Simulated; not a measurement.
# C2H2BCl2F3O: single points with varied inputs

Aim: run C2H2BCl2F3O under a spread of inputs, and see what each costs and gives.

Method: the settings change from run to run; program: unnamed code, Gaussian basis.

## 1. The relaxed structure

The structure was relaxed beforehand with PBE0-D4 in a triple-zeta def2 set.

SMILES `FC(F)(F)COB(Cl)Cl`, 11 atoms, charge 0, spin multiplicity 1.

Atoms are counted from 1 here; the program's logs count them from 0.

Bond lengths: F1–C2 1.337 Å, C2–F3 1.335 Å, C2–F4 1.332 Å, C2–C5 1.515 Å, C5–O6 1.402 Å, C5–H10 1.092 Å, C5–H11 1.091 Å, O6–B7 1.342 Å, B7–Cl8 1.744 Å, B7–Cl9 1.756 Å. Angles: F1–C2–F3 108.1°, F1–C2–F4 108.1°, F1–C2–C5 109.2°, F3–C2–F4 107.7°, F3–C2–C5 111.5°, F4–C2–C5 112.1°, C2–C5–O6 109.8°, C2–C5–H10 108.1°, C2–C5–H11 108.1°, O6–C5–H10 112.3°, O6–C5–H11 108.6°, H10–C5–H11 109.8°, C5–O6–B7 125.3°, O6–B7–Cl8 117.6°, O6–B7–Cl9 122.8°, Cl8–B7–Cl9 119.6°.

## 2. r2SCAN0/STO-3G

Options: a point charge of 2.00 e beside it, D3(BJ) dispersion.

Input file in.yaml:

```yaml
crystal:
  periodic: [false, false, false]
  atoms:
    - {symbol: F, position_ang: [-2.410128, 0.682159, -0.660540]}
    - {symbol: C, position_ang: [-1.190030, 0.175764, -0.866846]}
    - {symbol: F, position_ang: [-1.273754, -1.154215, -0.786554]}
    - {symbol: F, position_ang: [-0.819231, 0.484050, -2.108505]}
    - {symbol: C, position_ang: [-0.235726, 0.735657, 0.168272]}
    - {symbol: O, position_ang: [1.048586, 0.211483, -0.037098]}
    - {symbol: B, position_ang: [1.626566, -0.740135, 0.712949]}
    - {symbol: Cl, position_ang: [3.211639, -1.291133, 0.237435]}
    - {symbol: Cl, position_ang: [0.864610, -1.416826, 2.142853]}
    - {symbol: H, position_ang: [-0.628909, 0.495121, 1.158032]}
    - {symbol: H, position_ang: [-0.193623, 1.818055, 0.040001]}
basis:
  gaussian: {orbitals: STO-3G, point_charges: [{charge: 2.00, position_ang: [6.073, -0.679, -0.239]}]}
hamiltonian: {xc: {name: r2SCAN0}, dispersion: d3bj}
output: {forces: true}
```

Started as:

```sh
$ dft run in.yaml --threads 4 --pin off --events-out ev --progress --plain --max-ram 66560MiB --backend cpu
```

Output (excerpt; [...] marks lines left out):

```text
Warning: the engine holds no damping parameters fitted to this dispersion correction and functional, so the run takes those fitted to r2scan0 beside the three-body term, which d3bj leaves out (hamiltonian.dispersion, under Limitations)
Functional definition: r2SCAN0
  name "r2SCAN0"
  cite "Bursch, Neugebauer, Ehlert & Grimme, J. Chem. Phys. 156, 134105 (2022) doi:10.1063/5.0086040"
  cite "Furness, Kaplan, Ning, Perdew & Sun, J. Phys. Chem. Lett. 11, 8208 (2020) doi:10.1021/acs.jpclett.0c02405"
  cite "Furness, Kaplan, Ning, Perdew & Sun, J. Phys. Chem. Lett. 11, 9248 (2020) doi:10.1021/acs.jpclett.0c03077"
  parent r2scan
[...]
744 factors; integrals over basis functions are off by at most 3.3e-5 eV
[...]
mean field -37572.99798708 eV, -1380.7822081324 hartree, gradient 3.8e-5 eV, S^2 0.000000; 0 other end points of the search recorded, 0 dependent functions left out
[...]
reference -37572.99799055 eV, -1380.7822082601 hartree; 44, 44 occupied and 11, 11 virtual orbitals, 744 factors
Total energy: -37573.09371874 eV, -1380.7857262059 hartree
Atom 0 at    -2.410128     0.682159    -0.660540 Å, force    -2.750353     1.383063     0.774550 eV/Å
Atom 1 at    -1.190030     0.175764    -0.866846 Å, force    -0.859231    -0.125699    -0.380141 eV/Å
Atom 2 at    -1.273754    -1.154215    -0.786554 Å, force     0.157599    -3.439481     0.501179 eV/Å
Atom 3 at    -0.819231     0.484050    -2.108505 Å, force     1.369877     0.970465    -3.143044 eV/Å
Atom 4 at    -0.235726     0.735657     0.168272 Å, force    -0.226444     1.435230     2.052016 eV/Å
Atom 5 at     1.048586     0.211483    -0.037098 Å, force     3.341052    -1.623872    -0.021030 eV/Å
Atom 6 at     1.626566    -0.740135     0.712949 Å, force    -3.524530     1.780000    -0.006845 eV/Å
Atom 7 at     3.211639    -1.291133     0.237435 Å, force     3.162959    -0.380436    -0.893268 eV/Å
Atom 8 at     0.864610    -1.416826     2.142853 Å, force     0.037872    -0.299453     0.403843 eV/Å
Atom 9 at    -0.628909     0.495121     1.158032 Å, force    -0.086739    -0.035505     0.559299 eV/Å
Atom 10 at    -0.193623     1.818055     0.040001 Å, force     0.126066     0.586805     0.044004 eV/Å
Dipole moment:    -0.850846     0.591024     0.066387 e Å
```

Run time: 1.8 s. Hardware: 4 threads of AMD EPYC 7R13, shared host.

Largest force 3.949 eV/Å, dipole 4.99 D.

## 3. wB97X-V/6-31++G**

Options: multiplicity 3, restricted open-shell orbitals.

in.yaml: that of step 2 with these lines changed.

```diff
@@ -15,4 +15,4 @@
 basis:
-  gaussian: {orbitals: STO-3G, point_charges: [{charge: 2.00, position_ang: [6.073, -0.679, -0.239]}]}
-hamiltonian: {xc: {name: r2SCAN0}, dispersion: d3bj}
-output: {forces: true}
+  gaussian: {orbitals: "6-31++G**"}
+magnetization: {spin_polarized: false, initial_magnetization: 2}
+hamiltonian: {xc: {name: wB97X-V}}
```

The command is unchanged.

Output (excerpt; [...] marks lines left out):

```text
Functional definition: wB97X-V
  name "wB97X-V"
  cite "Mardirossian & Head-Gordon, Phys. Chem. Chem. Phys. 16, 9904 (2014) doi:10.1039/C3CP54374A"
  cite "Becke, J. Chem. Phys. 107, 8554 (1997) doi:10.1063/1.475007"
  cite "Vydrov & Van Voorhis, J. Chem. Phys. 133, 244103 (2010) doi:10.1063/1.3521275"
[...]
      + integral(e_c_pw_opposite_spin*poly(b97_u_opposite, cos0, cos1)) + vv10(b, c)
1622 factors; integrals over basis functions are off by at most 1.3e-3 eV
418 factors; integrals over basis functions are off by at most 1.8e-5 eV
[...]
mean field -38014.15160663 eV, -1396.9943046262 hartree, gradient 9.7e-6 eV, S^2 2.000000; 8 other end points of the search recorded, 0 dependent functions left out
reference -38014.15160475 eV, -1396.9943045573 hartree; 45, 43 occupied and 146, 148 virtual orbitals, 1622 factors
Total energy: -38014.15160475 eV, -1396.9943045573 hartree
```

Run time: 2 min. Hardware: 4 threads of AMD EPYC 7R13, shared host; peak memory 1.4 GiB.

## 4. PBEsol/def2-TZVP

Options: D3(BJ) dispersion, relativity set to none.

in.yaml: that of step 3 with these lines changed.

```diff
@@ -15,4 +15,3 @@
 basis:
-  gaussian: {orbitals: "6-31++G**"}
-magnetization: {spin_polarized: false, initial_magnetization: 2}
-hamiltonian: {xc: {name: wB97X-V}}
+  gaussian: {orbitals: def2-TZVP}
+hamiltonian: {xc: {name: PBEsol}, dispersion: d3bj, pseudopotentials: {relativity: none}}
```

Started as:

```sh
$ dft run in.yaml --threads 4 --pin off --events-out ev --progress --plain --max-ram 66560MiB --backend cuda --devices 0, --max-vram 37GiB
```

Output:

```text
Functional definition: PBEsol
  name "PBEsol"
  cite "Perdew et al., Phys. Rev. Lett. 100, 136406 (2008) doi:10.1103/PhysRevLett.100.136406"
  cite "Perdew, Burke & Ernzerhof, Phys. Rev. Lett. 77, 3865 (1996) doi:10.1103/PhysRevLett.77.3865"
  parent pbesol
  exchange = pbesol_x
  correlation = pbesol_c
1748 factors; their error is unknown
mean field evaluation 1: about -37925.2771 eV, gradient 6.5e1 eV
mean field evaluation 2: about -37899.5417 eV, gradient 1.3e2 eV
mean field evaluation 4: about -37932.7803 eV, gradient 7.4e0 eV
mean field evaluation 8: about -37932.8664 eV, gradient 8.4e-2 eV
mean field evaluation 16: about -37932.8380 eV, gradient 4.3e-4 eV
mean field -37932.83799343 eV, -1394.0060844574 hartree, gradient 5.6e-5 eV, S^2 0.000000; 0 other end points of the search recorded, 0 dependent functions left out
reference -37932.83803207 eV, -1394.0060858774 hartree; 44, 44 occupied and 259, 259 virtual orbitals, 1748 factors
Total energy: -37932.95664726 eV, -1394.0104449054 hartree
```

It took 3.8 s on 1 × H100 (card shared with other runs) with 4 threads of AMD EPYC 7R13, shared host; peak host memory 0.82 GiB.

## 5. B2PLYP/def2-SVP

Set apart from the defaults: high accuracy.

in.yaml: that of step 4 with these lines changed.

```diff
@@ -15,3 +15,5 @@
 basis:
-  gaussian: {orbitals: def2-TZVP}
-hamiltonian: {xc: {name: PBEsol}, dispersion: d3bj, pseudopotentials: {relativity: none}}
+  gaussian: {orbitals: def2-SVP}
+hamiltonian: {xc: {name: B2PLYP}}
+accuracy: high
+output: {forces: true}
```

Started as:

```sh
$ dft run in.yaml --threads 4 --pin off --events-out ev --progress --plain --max-ram 66560MiB --backend cpu
```

Output (excerpt; [...] marks lines left out):

```text
Functional definition: B2PLYP
  name "B2PLYP"
  cite "Grimme, J. Chem. Phys. 124, 034108 (2006) doi:10.1063/1.2148954"
  cite "Becke, Phys. Rev. A 38, 3098 (1988) doi:10.1103/PhysRevA.38.3098"
  cite "Lee, Yang & Parr, Phys. Rev. B 37, 785 (1988) doi:10.1103/PhysRevB.37.785"
[...]
3260 factors; integrals over basis functions are off by at most 1.4e-8 eV
[...]
mean field -37981.40455189 eV, -1395.7908725612 hartree, gradient 2.4e-8 eV, S^2 0.000000; 0 other end points of the search recorded, 0 dependent functions left out
17 core orbitals not correlated: weight in the atoms' cores, before any rotation towards them, 1.000 or more for the frozen orbitals, at most 0.000 for the correlated occupied ones
reference -37981.40457654 eV, -1395.7908734671 hartree; 27, 27 occupied and 100, 100 virtual orbitals, 3260 factors
second order -44.00025464 eV of doubles, -0.00000000 eV of singles
[...]
Atom 1 at    -1.190030     0.175764    -0.866846 Å, force    -0.031522     0.057165    -0.035010 eV/Å
Atom 2 at    -1.273754    -1.154215    -0.786554 Å, force     0.035233    -0.208828     0.062236 eV/Å
Atom 3 at    -0.819231     0.484050    -2.108505 Å, force     0.086869     0.064597    -0.127469 eV/Å
Atom 4 at    -0.235726     0.735657     0.168272 Å, force    -0.029375    -0.069118    -0.158533 eV/Å
Atom 5 at     1.048586     0.211483    -0.037098 Å, force     0.030834     0.064999    -0.056976 eV/Å
Atom 6 at     1.626566    -0.740135     0.712949 Å, force     0.060213    -0.057826    -0.043651 eV/Å
Atom 7 at     3.211639    -1.291133     0.237435 Å, force     0.246184    -0.071022    -0.084638 eV/Å
Atom 8 at     0.864610    -1.416826     2.142853 Å, force    -0.135305    -0.073490     0.210994 eV/Å
Atom 9 at    -0.628909     0.495121     1.158032 Å, force    -0.085719    -0.027045     0.194205 eV/Å
Atom 10 at    -0.193623     1.818055     0.040001 Å, force    -0.021480     0.240906    -0.019676 eV/Å
Dipole moment:    -0.097841     0.310246     0.253772 e Å
```

It took 25 s on 4 threads of AMD EPYC 7R13, shared host; peak memory 0.93 GiB.

Largest force 0.270 eV/Å, dipole 1.98 D.

## 6. r2SCAN0/def2-TZVPD

Set apart from the defaults: atoms shaken by 0.03 Å, finite nuclei, a point charge of 1.00 e beside it, high accuracy.

Input file in.yaml:

```yaml
crystal:
  periodic: [false, false, false]
  atoms:
    - {symbol: F, position_ang: [-2.421595, 0.677916, -0.658302]}
    - {symbol: C, position_ang: [-1.217774, 0.195653, -0.845492]}
    - {symbol: F, position_ang: [-1.273547, -1.127463, -0.819761]}
    - {symbol: F, position_ang: [-0.823508, 0.491400, -2.137333]}
    - {symbol: C, position_ang: [-0.250687, 0.761787, 0.184676]}
    - {symbol: O, position_ang: [1.062560, 0.223738, -0.079010]}
    - {symbol: B, position_ang: [1.624944, -0.682891, 0.730126]}
    - {symbol: Cl, position_ang: [3.224534, -1.276916, 0.267261]}
    - {symbol: Cl, position_ang: [0.848227, -1.410688, 2.193191]}
    - {symbol: H, position_ang: [-0.690680, 0.435673, 1.153017]}
    - {symbol: H, position_ang: [-0.141045, 1.763699, 0.042106]}
basis:
  gaussian: {orbitals: def2-TZVPD, nuclear_model: gaussian, point_charges: [{charge: 1.00, position_ang: [6.633, 0.858, 0.783]}]}
hamiltonian: {xc: {name: r2SCAN0}}
accuracy: high
output: {forces: true}
```

Started as:

```sh
$ dft run in.yaml --threads 4 --pin off --events-out ev --progress --plain --max-ram 66560MiB --backend cuda --devices 0, --max-vram 37GiB
```

Output (excerpt; [...] marks lines left out):

```text
Functional definition: r2SCAN0
  name "r2SCAN0"
  cite "Bursch, Neugebauer, Ehlert & Grimme, J. Chem. Phys. 156, 134105 (2022) doi:10.1063/5.0086040"
  cite "Furness, Kaplan, Ning, Perdew & Sun, J. Phys. Chem. Lett. 11, 8208 (2020) doi:10.1021/acs.jpclett.0c02405"
  cite "Furness, Kaplan, Ning, Perdew & Sun, J. Phys. Chem. Lett. 11, 9248 (2020) doi:10.1021/acs.jpclett.0c03077"
  parent r2scan
[...]
6096 factors; integrals over basis functions are off by at most 2.7e-8 eV
[...]
mean field -38026.59754529 eV, -1397.4516844357 hartree, gradient 2.1e-8 eV, S^2 0.000000; 0 other end points of the search recorded, 0 dependent functions left out
[...]
reference -38026.59754701 eV, -1397.4516844991 hartree; 44, 44 occupied and 337, 337 virtual orbitals, 6096 factors
Total energy: -38026.59754701 eV, -1397.4516844991 hartree
[...]
Atom 1 at    -1.217774     0.195653    -0.845492 Å, force     0.959159    -0.066924    -2.150122 eV/Å
Atom 2 at    -1.273547    -1.127463    -0.819761 Å, force     0.022447     0.004336     0.498552 eV/Å
Atom 3 at    -0.823508     0.491400    -2.137333 Å, force    -0.433354     0.107350     1.616742 eV/Å
Atom 4 at    -0.250687     0.761787     0.184676 Å, force    -0.262983    -3.515525    -0.069032 eV/Å
Atom 5 at     1.062560     0.223738    -0.079010 Å, force    -0.638829    -0.331872     1.119163 eV/Å
Atom 6 at     1.624944    -0.682891     0.730126 Å, force    -0.690614    -0.530652     0.441119 eV/Å
Atom 7 at     3.224534    -1.276916     0.267261 Å, force     0.086415     0.155958     0.107509 eV/Å
Atom 8 at     0.848227    -1.410688     2.193191 Å, force     0.638960     0.681295    -1.126423 eV/Å
Atom 9 at    -0.690680     0.435673     1.153017 Å, force     0.745430     0.571943    -0.460440 eV/Å
Atom 10 at    -0.141045     1.763699     0.042106 Å, force    -0.167408     2.801899    -0.039633 eV/Å
Dipole moment:    -0.508472     0.296694     0.318610 e Å
```

Run time: 20 s. Hardware: 1 × H100 (card shared with other runs) with 4 threads of AMD EPYC 7R13, shared host; peak host memory 1.6 GiB.

Largest force 3.526 eV/Å, dipole 3.22 D.

(Part 1 of 2 ends here.)
